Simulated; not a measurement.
# InSe2: what a guessed cell relaxes into, part 2 of 3

The task: take a trial cell of InSe2 to zero force and stress.

DFT PBE, scalar-relativistic, plane waves, PAW. Earlier steps stand in the parts before.

**3. Full relaxation**

Input file input.yaml:

```yaml
crystal:
  lattice:
    - [3.89489293, 0.0, 0.0]
    - [0.0, 3.89489293, 0.0]
    - [0.0, 0.0, 9.62623119]
  atoms:
    - { symbol: In, position: [0.0, 0.5, 0.70646799] }
    - { symbol: In, position: [0.5, 0.0, 0.29353201] }
    - { symbol: Se, position: [0.0, 0.5, 0.36621201] }
    - { symbol: Se, position: [0.5, 0.0, 0.63378799] }
    - { symbol: Se, position: [0.0, 0.0, 0.0] }
    - { symbol: Se, position: [0.5, 0.5, 0.0] }
basis:
  ecutwfc: 420
kpoints:
  mp_grid: { grid: [10, 10, 4] }
hamiltonian:
  xc: pbe
scf:
  occupations: { method: gaussian, width: 0.1 }
output:
  forces: true
  stress: true
  eigenvalues: true
relax:
  adjacent_minimum: "off"
  f_tol: 0.01
  max_steps: 80
  cell: { stress_tol: 0.05 }
```

Command:

```
$ dft run input.yaml --threads 1 --pin off --max-ram 2560MiB --backend cpu --events-out ev --progress --plain --runs-dir out
```

Output:

```text
Warning: RAYON_NUM_THREADS=1 ignored (pool sized by the plan → 1); use --threads N
Engine: dft, x86_64-unknown-linux-gnu
Pseudopotentials: kind: paw
Pseudopotential: In, paw, valence charge 13, recommended cutoff 420 eV (normal), In.paw
Pseudopotential: Se, paw, valence charge 16, recommended cutoff 420 eV (normal), Se.paw
Functional definition: PBE
  parameter kappa = 0.804
  parameter beta = 0.06672455060314922
  exchange = pbe_x(kappa = kappa, mu = beta*pi^2/3)
  correlation = pbe_c(beta = beta)
Crystal: 6 atoms, lattice volume = 146.032 Å³
Basis set: ecut = 420 eV, 2889 PW (Γ), exchange–correlation on 54×54×144 points (8 copies of the dense FFT grid, shifted against one another)
Bands: 54, of which v1, the nominal top of the filled ones, is band 45 counted from 1 (44 counted from 0)
Symmetry: 16 space group operations
Space group: P4/nmm (ITA 129), of the structure as read, at distance tolerance 5.3e-5 Å
k-points: 63 of 400
Non-local potential: In, projectors of the file, l = 0: 2, l = 1: 2, l = 2: 2, l = 3: 2
Non-local potential: Se, projectors of the file, l = 0: 2, l = 1: 2, l = 2: 3, l = 3: 1
PAW form: soft (Blöchl's): semilocal exchange-correlation on the pseudo side does not see the compensation charge
PAW one-centre angular grid: In, 590 points (default); XC on 64 Gauss nodes
PAW one-centre angular grid: Se, 590 points (default); XC on 64 Gauss nodes
Initial density: superposition of atomic densities (neutral atoms: chi_scale 0, normalization atom), corrected by the library's trained network
Initial wavefunctions: pseudopotential atomic-orbital guess
Functional: x = pbe(κ = 0.804, μ = 0.2195149727645171), c = pbe(β = 0.06672455060314922)
SCF iter   1: F=—  HF=-33073.158362 eV  |F-HF|=—  |Δ(HF+E_count)|=         —  Δρ=1.52e-3  dr2=1.19e-2  ethr=1.77e-3  ⟨swp⟩=6.1  Hψ=12383  notcnv=0  defer=37
preconditioner: auto → Kerker (q_TF=auto, 2.517 Å⁻¹)  [metal: Δε(μ)=0.057 eV  Ē_g=12.805 eV  σ=0.100 eV  W_gap=0.31  n_scr=38 (ndim 8)  ℏωp=21.7 eV  f_vac=0.003  D(μ)=2.93/eV (n_scr^D=16)]
SCF iter   2: F=—  HF=-33073.155992 eV  |F-HF|=—  |Δ(HF+E_count)|=   2.37e-3  Δρ=1.01e-3  dr2=5.05e-3  ethr=1.33e-5  ⟨swp⟩=2.0  Hψ=4742  notcnv=0  defer=66
SCF iter   3: F=—  HF=-33073.156156 eV  |F-HF|=—  |Δ(HF+E_count)|=   1.65e-4  Δρ=4.30e-4  dr2=1.04e-3  ethr=5.61e-6  ⟨swp⟩=2.1  Hψ=5897  notcnv=0  defer=66
SCF iter   4: F=—  HF=-33073.155925 eV  |F-HF|=—  |Δ(HF+E_count)|=   2.31e-4  Δρ=2.88e-4  dr2=2.67e-4  ethr=1.15e-6  ⟨swp⟩=2.3  Hψ=5198  notcnv=0  defer=66
SCF iter   5: F=—  HF=-33073.155883 eV  |F-HF|=—  |Δ(HF+E_count)|=   4.16e-5  Δρ=8.66e-5  dr2=8.58e-5  ethr=2.97e-7  ⟨swp⟩=2.0  Hψ=4727  notcnv=0  defer=66
SCF iter   6: F=—  HF=-33073.155876 eV  |F-HF|=—  |Δ(HF+E_count)|=   7.88e-6  Δρ=5.35e-5  dr2=6.47e-6  ethr=9.53e-8  ⟨swp⟩=2.6  Hψ=5193  notcnv=0  defer=66
SCF iter   7: F=—  HF=-33073.155877 eV  |F-HF|=—  |Δ(HF+E_count)|=   1.87e-6  Δρ=1.82e-5  dr2=1.52e-6  ethr=7.19e-9  ⟨swp⟩=2.0  Hψ=6043  notcnv=0  defer=66
SCF iter   8: F=—  HF=-33073.155878 eV  |F-HF|=—  |Δ(HF+E_count)|=   3.67e-7  Δρ=1.11e-5  dr2=1.56e-7  ethr=1.68e-9  ⟨swp⟩=2.0  Hψ=5402  notcnv=0  defer=66
SCF iter   9: F=-33073.155878 eV  HF=-33073.155878 eV  |F-HF|=1.55e-8  |Δ(HF+E_count)|=   8.16e-8  Δρ=3.59e-6  dr2=3.46e-8  ethr=1.11e-10  ⟨swp⟩=8.9  Hψ=14753  notcnv=0
SCF 1 converged in 9 iterations: F = -33073.155878 eV  dr2 = 3.46e-8
relax step   1: F+E_penalty+E_count = -33073.15587773 eV  Δ(F+E_penalty+E_count) = +0.000e0 eV  max|allowed force component| = 5.499e-2 eV/Å  Δτ_max = 0.0000 Å  P = -0.104 GPa  Ω = 146.032 Å³  (9 SCF iters, dr2 threshold 1.00e-7 eV, accepted)
Crystal: 6 atoms, lattice volume = 146.668 Å³
Basis set: ecut = 420 eV, 2913 PW (Γ), exchange–correlation on 54×54×144 points (8 copies of the dense FFT grid, shifted against one another)
Initial density: handed on by an earlier stage of this run
Initial wavefunctions: those handed on with the density
iter 1 solved again at ethr=1.75e-5 eV; its pass at ethr=3.10e-3 eV (dr2=1.57e-2 eV) is discarded
SCF iter   1: F=—  HF=-33073.162393 eV  |F-HF|=—  |Δ(HF+E_count)|=         —  Δρ=2.03e-3  dr2=1.58e-2  ethr=1.75e-5  ⟨swp⟩=2.1  Hψ=15787  notcnv=0
preconditioner: auto → Kerker (q_TF=auto, 2.515 Å⁻¹)  [metal: Δε(μ)=0.012 eV  Ē_g=12.820 eV  σ=0.100 eV  W_gap=0.07  n_scr=38 (ndim 8)  ℏωp=21.7 eV  f_vac=0.005  D(μ)=3.01/eV (n_scr^D=16)]
SCF iter   2: F=—  HF=-33073.160369 eV  |F-HF|=—  |Δ(HF+E_count)|=   2.02e-3  Δρ=9.32e-4  dr2=4.89e-3  ethr=1.75e-5  ⟨swp⟩=1.0  Hψ=3403  notcnv=0
SCF iter   3: F=—  HF=-33073.159752 eV  |F-HF|=—  |Δ(HF+E_count)|=   6.17e-4  Δρ=2.00e-4  dr2=4.43e-4  ethr=5.44e-6  ⟨swp⟩=2.0  Hψ=4269  notcnv=0
SCF iter   4: F=—  HF=-33073.159719 eV  |F-HF|=—  |Δ(HF+E_count)|=   3.31e-5  Δρ=1.17e-4  dr2=6.42e-5  ethr=4.92e-7  ⟨swp⟩=2.3  Hψ=4628  notcnv=0
SCF iter   5: F=—  HF=-33073.159702 eV  |F-HF|=—  |Δ(HF+E_count)|=   1.69e-5  Δρ=5.01e-5  dr2=2.37e-5  ethr=7.13e-8  ⟨swp⟩=2.0  Hψ=6239  notcnv=0
SCF iter   6: F=—  HF=-33073.159701 eV  |F-HF|=—  |Δ(HF+E_count)|=   7.70e-7  Δρ=2.21e-5  dr2=1.79e-6  ethr=2.63e-8  ⟨swp⟩=2.4  Hψ=6031  notcnv=0
SCF iter   7: F=—  HF=-33073.159701 eV  |F-HF|=—  |Δ(HF+E_count)|=   2.29e-7  Δρ=1.20e-5  dr2=6.45e-7  ethr=6.12e-10  ⟨swp⟩=5.6  Hψ=14656  notcnv=0
SCF iter   8: F=-33073.159701 eV  HF=-33073.159701 eV  |F-HF|=1.71e-8  |Δ(HF+E_count)|=   1.61e-8  Δρ=4.98e-6  dr2=7.02e-8  ethr=6.12e-10  ⟨swp⟩=4.2  Hψ=12268  notcnv=0
SCF 2 converged in 8 iterations: F = -33073.159701 eV  dr2 = 7.02e-8
relax step   2: F+E_penalty+E_count = -33073.15970142 eV  Δ(F+E_penalty+E_count) = -3.824e-3 eV  max|allowed force component| = 3.743e-2 eV/Å  Δτ_max = 0.0262 Å  P = +0.164 GPa  Ω = 146.668 Å³  energy of the carried Pulay correction = -1.040e-4 eV  (8 SCF iters, dr2 threshold 5.51e-7 eV, accepted)
Crystal: 6 atoms, lattice volume = 147.267 Å³
Basis set: ecut = 420 eV, 2921 PW (Γ), exchange–correlation on 54×54×144 points (8 copies of the dense FFT grid, shifted against one another)
iter 1 solved again at ethr=4.42e-6 eV; its pass at ethr=3.10e-3 eV (dr2=3.98e-3 eV) is discarded
SCF iter   1: F=—  HF=-33073.160154 eV  |F-HF|=—  |Δ(HF+E_count)|=         —  Δρ=1.37e-3  dr2=3.94e-3  ethr=4.42e-6  ⟨swp⟩=2.1  Hψ=14656  notcnv=0
preconditioner: auto → Kerker (q_TF=auto, 2.513 Å⁻¹)  [metal: Δε(μ)=0.007 eV  Ē_g=12.812 eV  σ=0.100 eV  W_gap=0.04  n_scr=38 (ndim 8)  ℏωp=21.6 eV  f_vac=0.004  D(μ)=3.04/eV (n_scr^D=16)]
SCF iter   2: F=—  HF=-33073.159360 eV  |F-HF|=—  |Δ(HF+E_count)|=   7.94e-4  Δρ=6.96e-4  dr2=1.28e-3  ethr=4.38e-6  ⟨swp⟩=1.6  Hψ=3481  notcnv=0
SCF iter   3: F=—  HF=-33073.159071 eV  |F-HF|=—  |Δ(HF+E_count)|=   2.90e-4  Δρ=1.14e-4  dr2=7.00e-5  ethr=1.42e-6  ⟨swp⟩=2.0  Hψ=5332  notcnv=0
SCF iter   4: F=—  HF=-33073.159073 eV  |F-HF|=—  |Δ(HF+E_count)|=   2.56e-6  Δρ=6.20e-5  dr2=1.34e-5  ethr=7.77e-8  ⟨swp⟩=2.0  Hψ=5574  notcnv=0
SCF iter   5: F=—  HF=-33073.159069 eV  |F-HF|=—  |Δ(HF+E_count)|=   4.15e-6  Δρ=2.65e-5  dr2=7.74e-6  ethr=1.49e-8  ⟨swp⟩=2.0  Hψ=6218  notcnv=0
SCF iter   6: F=—  HF=-33073.159069 eV  |F-HF|=—  |Δ(HF+E_count)|=   3.61e-9  Δρ=1.50e-5  dr2=9.82e-7  ethr=8.59e-9  ⟨swp⟩=2.1  Hψ=4007  notcnv=0
SCF iter   7: F=—  HF=-33073.159069 eV  |F-HF|=—  |Δ(HF+E_count)|=   1.12e-7  Δρ=5.64e-6  dr2=2.10e-7  ethr=1.09e-9  ⟨swp⟩=2.0  Hψ=6245  notcnv=0
SCF iter   8: F=-33073.159069 eV  HF=-33073.159069 eV  |F-HF|=6.86e-9  |Δ(HF+E_count)|=   4.46e-8  Δρ=2.80e-6  dr2=2.84e-8  ethr=1.42e-10  ⟨swp⟩=4.0  Hψ=11943  notcnv=0
SCF 3 converged in 8 iterations: F = -33073.159069 eV  dr2 = 2.84e-8
relax step   3: F+E_penalty+E_count = -33073.15906920 eV  Δ(F+E_penalty+E_count) = +6.322e-4 eV  max|allowed force component| = 6.523e-2 eV/Å  Δτ_max = 0.0273 Å  P = +0.013 GPa  Ω = 147.267 Å³  energy of the carried Pulay correction = -2.013e-4 eV  (8 SCF iters, dr2 threshold 1.28e-7 eV, rejected (line search))
Crystal: 6 atoms, lattice volume = 147.076 Å³
iter 1 solved again at ethr=2.49e-6 eV; its pass at ethr=3.10e-3 eV (dr2=2.24e-3 eV) is discarded
SCF iter   1: F=—  HF=-33073.160791 eV  |F-HF|=—  |Δ(HF+E_count)|=         —  Δρ=8.87e-4  dr2=2.23e-3  ethr=2.49e-6  ⟨swp⟩=1.8  Hψ=11556  notcnv=0
preconditioner: auto → Kerker (q_TF=auto, 2.514 Å⁻¹)  [metal: Δε(μ)=0.014 eV  Ē_g=12.809 eV  σ=0.100 eV  W_gap=0.08  n_scr=38 (ndim 8)  ℏωp=21.7 eV  f_vac=0.004  D(μ)=3.05/eV (n_scr^D=18)]
SCF iter   2: F=—  HF=-33073.160438 eV  |F-HF|=—  |Δ(HF+E_count)|=   3.53e-4  Δρ=4.46e-4  dr2=7.22e-4  ethr=2.48e-6  ⟨swp⟩=1.0  Hψ=3403  notcnv=0
SCF iter   3: F=—  HF=-33073.160311 eV  |F-HF|=—  |Δ(HF+E_count)|=   1.27e-4  Δρ=7.85e-5  dr2=5.46e-5  ethr=8.02e-7  ⟨swp⟩=2.9  Hψ=5773  notcnv=0
SCF iter   4: F=—  HF=-33073.160309 eV  |F-HF|=—  |Δ(HF+E_count)|=   2.55e-6  Δρ=5.65e-5  dr2=1.21e-5  ethr=6.07e-8  ⟨swp⟩=2.0  Hψ=4456  notcnv=0
SCF iter   5: F=—  HF=-33073.160305 eV  |F-HF|=—  |Δ(HF+E_count)|=   3.22e-6  Δρ=1.90e-5  dr2=4.27e-6  ethr=1.35e-8  ⟨swp⟩=2.7  Hψ=6291  notcnv=0
SCF iter   6: F=—  HF=-33073.160304 eV  |F-HF|=—  |Δ(HF+E_count)|=   1.24e-6  Δρ=1.00e-5  dr2=4.89e-7  ethr=4.74e-9  ⟨swp⟩=2.0  Hψ=3624  notcnv=0
SCF iter   7: F=—  HF=-33073.160304 eV  |F-HF|=—  |Δ(HF+E_count)|=   3.52e-8  Δρ=3.14e-6  dr2=3.30e-8  ethr=5.44e-10  ⟨swp⟩=2.0  Hψ=6114  notcnv=0
SCF iter   8: F=—  HF=-33073.160304 eV  |F-HF|=—  |Δ(HF+E_count)|=   3.26e-9  Δρ=1.55e-6  dr2=5.73e-9  ethr=3.66e-11  ⟨swp⟩=2.0  Hψ=6210  notcnv=0
SCF iter   9: F=—  HF=-33073.160304 eV  |F-HF|=—  |Δ(HF+E_count)|=   1.46e-9  Δρ=6.14e-7  dr2=1.13e-9  ethr=6.37e-12  ⟨swp⟩=2.0  Hψ=6196  notcnv=0
SCF iter  10: F=—  HF=-33073.160304 eV  |F-HF|=—  |Δ(HF+E_count)|=  1.24e-10  Δρ=2.41e-7  dr2=2.42e-10  ethr=1.25e-12  ⟨swp⟩=2.0  Hψ=5609  notcnv=0
SCF iter  11: F=-33073.160304 eV  HF=-33073.160304 eV  |F-HF|=0.00e0  |Δ(HF+E_count)|=  4.37e-11  Δρ=1.01e-7  dr2=2.33e-11  ethr=1.00e-12  ⟨swp⟩=4.0  Hψ=11694  notcnv=0
SCF 4 converged in 11 iterations: F = -33073.160304 eV  dr2 = 2.33e-11
relax step   4: F+E_penalty+E_count = -33073.16030428 eV  Δ(F+E_penalty+E_count) = -6.029e-4 eV  max|allowed force component| = 1.287e-3 eV/Å  Δτ_max = 0.0106 Å  P = +0.009 GPa  Ω = 147.076 Å³  energy of the carried Pulay correction = -1.704e-4 eV  (11 SCF iters, accepted)
Initial wavefunctions: pseudopotential atomic-orbital guess (no wavefunctions were taken with the density)
iter 1 solved again at ethr=1.33e-7 eV; its pass at ethr=3.10e-3 eV (dr2=1.20e-4 eV) is discarded
SCF iter   1: F=—  HF=-33073.158536 eV  |F-HF|=—  |Δ(HF+E_count)|=         —  Δρ=3.02e-4  dr2=2.88e-6  ethr=1.33e-7  ⟨swp⟩=2.8  Hψ=20100  notcnv=0
preconditioner: auto → Kerker (q_TF=auto, 2.514 Å⁻¹)  [metal: Δε(μ)=0.009 eV  Ē_g=12.808 eV  σ=0.100 eV  W_gap=0.05  n_scr=38 (ndim 8)  ℏωp=21.7 eV  f_vac=0.004  D(μ)=3.05/eV (n_scr^D=16)]
SCF iter   2: F=—  HF=-33073.159950 eV  |F-HF|=—  |Δ(HF+E_count)|=   1.41e-3  Δρ=1.53e-4  dr2=7.22e-7  ethr=3.19e-9  ⟨swp⟩=2.0  Hψ=4704  notcnv=0
SCF iter   3: F=—  HF=-33073.160430 eV  |F-HF|=—  |Δ(HF+E_count)|=   4.80e-4  Δρ=3.81e-6  dr2=3.58e-9  ethr=8.03e-10  ⟨swp⟩=2.0  Hψ=4470  notcnv=0
SCF iter   4: F=—  HF=-33073.160430 eV  |F-HF|=—  |Δ(HF+E_count)|=   2.61e-7  Δρ=6.22e-7  dr2=5.86e-10  ethr=3.98e-12  ⟨swp⟩=2.0  Hψ=6250  notcnv=0
SCF iter   5: F=—  HF=-33073.160430 eV  |F-HF|=—  |Δ(HF+E_count)|=   2.31e-9  Δρ=3.26e-7  dr2=2.26e-10  ethr=1.00e-12  ⟨swp⟩=2.0  Hψ=6219  notcnv=0
SCF iter   6: F=—  HF=-33073.160430 eV  |F-HF|=—  |Δ(HF+E_count)|=  2.62e-10  Δρ=1.45e-7  dr2=6.18e-11  ethr=1.00e-12  ⟨swp⟩=1.9  Hψ=3571  notcnv=0
SCF iter   7: F=-33073.160430 eV  HF=-33073.160430 eV  |F-HF|=0.00e0  |Δ(HF+E_count)|=  3.64e-11  Δρ=5.98e-8  dr2=9.18e-12  ethr=1.00e-12  ⟨swp⟩=3.8  Hψ=10047  notcnv=0
SCF 5 converged in 7 iterations: F = -33073.160430 eV  dr2 = 9.18e-12
relax step   5: F+E_penalty+E_count = -33073.16043043 eV  Δ(F+E_penalty+E_count) = -1.261e-4 eV  max|allowed force component| = 1.281e-3 eV/Å  Δτ_max = 0.0000 Å  P = +0.009 GPa  Ω = 147.076 Å³  stress off target by 9.66e-3 GPa  SCF on the basis re-selected at this cell (its energy is not comparable with the rows above)  (7 SCF iters)
basis re-selected at this cell: Δ(F+E_penalty+E_count) = -1.261e-4 eV, ΔP = -0.000 GPa vs the last step (what re-selecting the basis moved, of the pressure what is left beyond the Pulay correction that the steps carried, after the strain that the cell walked since its last selection, with what the two solves' SCF thresholds leave and, on support functions, any second-order correction that the steps lacked; it is no measure of the basis error at this ecutwfc). This SCF's stress stands 9.66e-3 GPa from its target on what of the cell is left free (relax.cell.stress_tol is 5.00e-2 GPa) and its largest allowed force component is 1.28e-3 eV/Å (relax.f_tol is 1.00e-2 eV/Å): within both
SCF converged after 7 iterations
Free energy (F): -33073.160430 eV
Harris-Foulkes:  -33073.160430 eV  (|F-HF|=0.00e0)
Internal energy: -33073.145187 eV  (E = F + TS)
E sigma→0 (E₀):  -33073.152809 eV
Entropy (-TS):   -0.015243 eV (-2.541 meV/atom)
Fermi energy:    9.126653 eV
--- Per-component energies (eV) ---
  E_band       = -1549.241892
  E_kinetic    = 952.776693
  E_local      = -11625.245378  (includes V_loc(G=0)·N_el)
  E_nonlocal   = -1644.988858
  E_hartree    = 5544.540683
  E_xc         = -845.500111
  E_vxc        = -588.570436  (∫ρ·V_xc dr)
  E_paw        = -15955.492970  (= ΣΔE_a)
  E_vpaw       = 267.706841  (= ΣTr[D̂ρ^β])
  E_aug_tail   = -0.002294  (compensation charges beyond the density's cutoff)
  E_ewald      = -9499.232952
  E_smearing   = -0.015243  (= −TS)
  E_closure    = -0.000000  (closes the sum)
  Σ components = -33073.160430   (vs F -33073.160430, Δ=0.00e0)
--- Forces (eV/Å), atoms counted from 1 ---
  atom   1  In     0.00000000     0.00000000     0.00128135
  atom   2  In     0.00000000     0.00000000    -0.00128135
  atom   3  Se     0.00000000     0.00000000     0.00106117
  atom   4  Se     0.00000000     0.00000000    -0.00106117
  atom   5  Se     0.00000000     0.00000000     0.00000000
  atom   6  Se    -0.00000000     0.00000000     0.00000000
  max |Σ_I F_I| component: 2.17e-19 eV/Å
--- Stress (GPa, compression-positive) ---
        0.009660      -0.000000       0.000000
       -0.000000       0.009660       0.000000
        0.000000       0.000000       0.008403
  P = ⅓ Tr σ = 0.0092 GPa (0.092 kbar)
--- Band table (eV; the first three rows and the last of 63) ---
  k-point 0: bands = ["-39.0606", "-39.0460", "-39.0278", "-39.0097", "-38.8830", "-38.8830", "-38.8746", "-38.8746", "-38.8366", "-38.8181", "-38.4076", "-38.4075", "-38.4056", "-38.4055", "-38.3386", "-38.3386", "-38.3382", "-38.3382", "-38.3180", "-38.3179", "-5.9986", "-5.6114", "-5.5507", "-5.4047", "-5.4019", "-5.3667", "-5.3667", "-5.3584", "-5.3584", "-5.3441", "-5.3430", "-4.2799", "-3.5554", "-0.9508", "3.5485", "4.9446", "4.9446", "5.1471", "6.7044", "6.7126", "6.7126", "7.0847", "7.3382", "7.3382", "9.3824", "9.6161", "12.0067", "12.0067", "12.4236", "13.4162", "13.8820", "14.0646", "15.4300", "15.4300"]
  k-point 1: bands = ["-39.0606", "-39.0460", "-39.0278", "-39.0097", "-38.8830", "-38.8830", "-38.8746", "-38.8746", "-38.8366", "-38.8181", "-38.4076", "-38.4075", "-38.4056", "-38.4055", "-38.3386", "-38.3386", "-38.3382", "-38.3382", "-38.3180", "-38.3179", "-5.9965", "-5.6064", "-5.5545", "-5.4044", "-5.4022", "-5.3664", "-5.3664", "-5.3587", "-5.3587", "-5.3441", "-5.3430", "-4.3073", "-3.5252", "-0.9508", "3.5068", "4.9479", "4.9479", "5.0941", "6.6028", "6.6851", "6.6851", "7.3664", "7.3664", "7.4741", "9.3816", "9.6368", "11.7481", "12.0071", "12.0071", "12.9369", "13.9545", "15.1390", "15.2638", "15.3878"]
  k-point 2: bands = ["-39.0606", "-39.0460", "-39.0278", "-39.0097", "-38.8830", "-38.8830", "-38.8746", "-38.8746", "-38.8366", "-38.8181", "-38.4076", "-38.4075", "-38.4056", "-38.4055", "-38.3386", "-38.3386", "-38.3382", "-38.3382", "-38.3180", "-38.3179", "-5.9944", "-5.6003", "-5.5594", "-5.4038", "-5.4028", "-5.3661", "-5.3661", "-5.3590", "-5.3590", "-5.3441", "-5.3430", "-4.3329", "-3.4968", "-0.9508", "3.4654", "4.9512", "4.9512", "5.0502", "6.5587", "6.6596", "6.6596", "7.3927", "7.3927", "7.8503", "9.3807", "9.6411", "11.1626", "12.0074", "12.0074", "12.7607", "14.0440", "15.0833", "15.3465", "15.3465"]
  k-point 62: bands = ["-39.0365", "-39.0365", "-39.0363", "-39.0363", "-38.8838", "-38.8838", "-38.8739", "-38.8739", "-38.8261", "-38.8261", "-38.4077", "-38.4077", "-38.4049", "-38.4049", "-38.3387", "-38.3387", "-38.3383", "-38.3383", "-38.3177", "-38.3177", "-5.7528", "-5.7528", "-5.4024", "-5.4024", "-5.3997", "-5.3997", "-5.3725", "-5.3725", "-5.2618", "-5.2618", "-3.4601", "-3.4601", "-2.6353", "-2.6353", "2.7353", "2.7353", "4.2301", "4.2301", "5.1960", "5.1960", "5.6763", "5.6763", "7.3903", "7.3903", "7.6806", "7.6806", "12.5924", "12.5924", "13.6367", "13.6367", "14.1264", "14.1264", "14.5393", "14.5393"]
--- Relaxed structure (4 steps of the walk, 3 accepted, 1 SCFs on fresh bases) ---
  F+E_penalty+E_count = -33073.16043043 eV   max|allowed force component| = 1.281e-3 eV/Å   (the final SCF, on the basis selected at the relaxed cell)
  cell:  # Å, volume = 147.0764 Å³
    - [3.8873932793653116, -3.5611771071845144e-35, 0.0]
    - [-3.5611771071845144e-35, 3.8873932793653116, 0.0]
    - [0.0, 0.0, 9.732535006515192]
  atoms:
    - { symbol: In, position: [-6.663832801728931e-36, 0.5, 0.7035851601425805] }
    - { symbol: In, position: [0.5, 1.2329700304648218e-35, 0.29641483985741957] }
    - { symbol: Se, position: [6.084369079839459e-36, 0.5, 0.3657877572838199] }
    - { symbol: Se, position: [0.5, -3.219242899386022e-38, 0.6342122427161803] }
    - { symbol: Se, position: [-5.8912145058763025e-36, 5.472712928956128e-37, 3.00346598396488e-20] }
    - { symbol: Se, position: [0.5, 0.5, 3.003465983964882e-20] }
```

It took 1.7 min on 1 thread of Intel Xeon 6975P-C (Granite Rapids), shared host; peak memory 0.69 GiB.

Relaxation path:

| step | E - E(step 1) (eV/cell) | largest force component (eV/Å) | pressure (GPa) | volume (Å³) |
| --- | --- | --- | --- | --- |
| 1 | 0.0000 | 0.0550 | -0.10 | 146.03 |
| 2 | -0.0038 | 0.0374 | 0.16 | 146.67 |
| 3 | -0.0032 | 0.0652 | 0.01 | 147.27 |
| 4 | -0.0044 | 0.0013 | 0.01 | 147.08 |
| 5 | -0.0046 | 0.0013 | 0.01 | 147.08 |

Step 1 is the start. Step 5 repeats the geometry before it on a plane-wave basis chosen anew for that cell, so its energy need not be comparable with the rows above. Step 3 was tried and not accepted.

|  | before | after | change |
| --- | --- | --- | --- |
| a (Å) | 3.895 | 3.887 | -0.2 % |
| b (Å) | 3.895 | 3.887 | -0.2 % |
| c (Å) | 9.626 | 9.733 | +1.1 % |
| volume (Å³/atom) | 24.34 | 24.51 | +0.7 % |
| shortest distance (Å) | 2.754 | 2.749 | -0.2 % |
| space group (0.01 Å) | P4/nmm | P4/nmm | same |

The run keeps the 16 symmetry operations of the start, so it could not have lowered the symmetry.

(Continued in part 3 of 3.)
